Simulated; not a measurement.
The system is Cu3O2.

```xyz
5
Lattice="-2.0230 2.0230 3.6736 2.0230 -2.0230 3.6736 2.0230 2.0230 -3.6736" Properties=species:S:1:pos:R:3 pbc="T T T"
Cu    0.0000    0.0000    0.0000
Cu    0.0000    2.0230    1.8368
Cu    2.0230    0.0000    1.8368
O     0.0000    2.0230    0.0000
O     2.0230    0.0000    0.0000
```

The cell comes from a database or a generator and needn't be the stable form of this composition.

Below is the output of the program for this cell. Logs are shortened: lines on timing, memory, paths and dates and some standing lists are left out, and cuts for length are marked.

```text
Warning: RAYON_NUM_THREADS=2 ignored (pool sized by the plan → 2); use --threads N
Engine: dft, x86_64-unknown-linux-gnu
Pseudopotentials: kind: paw
Pseudopotential: Cu, paw, valence charge 19, recommended cutoff 420 eV (normal), Cu.paw
Pseudopotential: O, paw, valence charge 6, recommended cutoff 420 eV (normal), O.paw
Functional definition: PBEsol
  exchange = pbesol_x
  correlation = pbesol_c
Crystal: 5 atoms, lattice volume = 60.136 Å³
Basis set: ecut = 420 eV, 1209 PW (Γ), exchange–correlation on 64×64×64 points (8 copies of the dense FFT grid, shifted against one another)
Bands: 42, of which v1, the nominal top of the filled ones, is band 35 counted from 1 (34 counted from 0)
Symmetry: 16 space group operations
Space group: I4/mmm (ITA 139), of the structure as read, at distance tolerance 3.9e-5 Å
k-points: 75 of 729
Non-local potential: Cu, projectors of the file, l = 0: 3, l = 1: 2, l = 2: 3, l = 3: 1
Non-local potential: O, projectors of the file, l = 0: 2, l = 1: 2, l = 2: 1
PAW form: soft (Blöchl's): semilocal exchange-correlation on the pseudo side does not see the compensation charge
PAW frozen core: Cu, regenerated for the run's functional, and the local potential with it (the file was generated under x = pbe(κ = 0.804, μ = 0.2195149727645171), c = pbe(β = 0.06672455060314922))
PAW frozen core: O, regenerated for the run's functional, and the local potential with it (the file was generated under x = pbe(κ = 0.804, μ = 0.2195149727645171), c = pbe(β = 0.06672455060314922))
PAW one-centre angular grid: Cu, 590 points (default); XC on 64 Gauss nodes
[... 120 lines left out ...]
  E_closure    = 0.000000  (closes the sum)
  Σ components = -20884.416862   (vs F -20884.416862, Δ=0.00e0)
--- Forces (eV/Å), atoms counted from 1 ---
  atom   1  Cu    -0.00000000     0.00000000     0.00000000
  atom   2  Cu     0.00000000    -0.00000000     0.00000000
  atom   3  Cu    -0.00000000    -0.00000000    -0.00000000
  atom   4  O     -0.00000000     0.00000000     0.00000000
  atom   5  O      0.00000000    -0.00000000     0.00000000
  max |Σ_I F_I| component: 6.94e-18 eV/Å
--- Stress (GPa, compression-positive) ---
        9.993847       0.000000       0.000000
        0.000000       9.993847      -0.000000
        0.000000      -0.000000       9.992854
  P = ⅓ Tr σ = 9.9935 GPa (99.935 kbar)
--- Band table (eV; the first three rows and the last of 75) ---
  k-point 0: bands = ["-100.0178", "-99.5469", "-99.5432", "-57.5665", "-57.5665", "-57.5182", "-57.2838", "-57.2824", "-56.9963", "-56.9963", "-56.9715", "-56.9715", "-7.3807", "-5.7592", "5.4203", "6.2278", "6.2278", "6.8536", "7.1365", "8.9630", "9.0977", "9.0977", "9.2002", "9.9841", "9.9855", "9.9855", "10.0045", "10.2474", "10.5004", "10.5004", "10.8205", "11.0567", "11.5687", "11.5687", "13.1163", "13.1825", "17.8035", "17.8035", "20.0847", "20.1720", "23.5712", "23.9492"]
  k-point 1: bands = ["-100.0178", "-99.5466", "-99.5435", "-57.5667", "-57.5665", "-57.5180", "-57.2839", "-57.2824", "-56.9965", "-56.9932", "-56.9747", "-56.9713", "-7.2915", "-5.8006", "5.3240", "5.9941", "6.2534", "6.8567", "7.2492", "8.6685", "9.1245", "9.1558", "9.2868", "9.4957", "9.5151", "10.0362", "10.4529", "10.4664", "10.4711", "10.5802", "10.9484", "11.1769", "11.6241", "11.6852", "12.9144", "13.3675", "16.6815", "18.3130", "20.4690", "21.2716", "24.0294", "24.1863"]
  k-point 2: bands = ["-100.0177", "-99.5461", "-99.5440", "-57.5673", "-57.5665", "-57.5174", "-57.2840", "-57.2824", "-56.9969", "-56.9853", "-56.9828", "-56.9707", "-7.0545", "-5.9024", "5.0883", "5.4321", "6.2414", "6.8712", "7.1816", "8.2202", "9.1361", "9.2913", "9.3082", "9.4510", "9.5188", "10.1636", "10.3071", "10.4337", "10.4988", "10.7100", "10.7385", "11.6606", "11.7600", "12.4096", "12.6327", "13.8099", "15.0764", "19.3295", "21.3476", "22.3991", "22.4096", "25.0727"]
  k-point 74: bands = ["-100.0177", "-99.5468", "-99.5433", "-57.5668", "-57.5667", "-57.5156", "-57.2866", "-57.2821", "-56.9953", "-56.9952", "-56.9724", "-56.9723", "-6.8880", "-6.1939", "4.0231", "6.5442", "6.8132", "8.0351", "8.0631", "8.5341", "8.6131", "8.7160", "8.7265", "8.9435", "9.3964", "9.7918", "10.1497", "10.3109", "10.5537", "10.6065", "10.7454", "10.9927", "11.2849", "12.1639", "12.1937", "16.6957", "17.3456", "18.3331", "19.2125", "20.5526", "23.9278", "25.9680"]
--- Relaxed structure (5 steps of the walk, 5 accepted, 2 SCFs on fresh bases) ---
  F+E_penalty+E_count = -20884.41686247 eV   max|allowed force component| = 7.980e-18 eV/Å   (the final SCF, on the basis selected at the relaxed cell)
  cell:  # Å, volume = 53.3171 Å³
    - [-1.9215975299591244, 1.9215975299591244, 3.609786568979445]
    - [1.9215975299591244, -1.9215975299591244, 3.609786568979445]
    - [1.9215975299591244, 1.9215975299591244, -3.609786568979445]
  atoms:
    - { symbol: Cu, position: [-5.950157812783416e-37, 1.5619164258556474e-35, 1.5024148477278132e-35] }
    - { symbol: Cu, position: [0.75, 0.25, 0.49999999999999994] }
    - { symbol: Cu, position: [0.25, 0.75, 0.49999999999999994] }
    - { symbol: O, position: [0.49999999999999994, -1.045090322644735e-34, 0.49999999999999994] }
    - { symbol: O, position: [-7.441474331864417e-35, 0.49999999999999994, 0.49999999999999994] }
```

Problem. Write the input and the command behind it.

Solution. Relaxation of cell and atoms with PBEsol, no spin polarisation. The files as run (others can give the same):

input.yaml
```yaml
crystal:
  lattice:
    - [-2.022982, 2.022982, 3.673617]
    - [2.022982, -2.022982, 3.673617]
    - [2.022982, 2.022982, -3.673617]
  atoms:
    - { symbol: Cu, position: [0.0, 0.0, 0.0] }
    - { symbol: Cu, position: [0.75, 0.25, 0.5] }
    - { symbol: Cu, position: [0.25, 0.75, 0.5] }
    - { symbol: O, position: [0.5, 0.0, 0.5] }
    - { symbol: O, position: [0.0, 0.5, 0.5] }
hamiltonian:
  xc: pbesol
  pseudopotentials: { kind: paw }
kpoints:
  mp_grid: { grid: [9, 9, 9] }
scf:
  occupations: { method: fermi_dirac, width: 0.05 }
output:
  forces: true
  stress: true
  eigenvalues: true
  write_density: true
  write_potential: true
  elf: true
  volumetric_format: npy
relax:
  f_tol: 0.01
  max_steps: 40
  cell: { stress_tol: 0.05, p_target: 10.0 }
```

Potentials or basis: built-in PAW.
Command:
```sh
$ dft run input.yaml --threads 2 --pin off --max-ram 5632MiB --backend cpu --events-out ev --progress --plain --runs-dir out
```

Caveat: the plane-wave basis is chosen anew once the cell has moved, so the energies of steps on either side of that aren't comparable; the pressure holds a Pulay correction of +0.6 GPa for the finite cutoff; an odd number of electrons without spin polarisation forces a metal; a magnetic or distorted state may lie lower; the run has no spin polarisation; semilocal functionals often make such compounds metallic where correlation or magnetic order opens a gap, which also shifts bond lengths; the PAW data sets come from PBE, with cores solved anew for the run's functional, which leaves a small shift of forces and pressure.

Run time: the PBEsol cell relaxation behind this (5 atoms in its input) needed 13 s (wall time) on 2 threads of AMD EPYC 9R45 (Zen 5), with a peak memory of 0.52 GiB. The host was shared, and the program was a development build.
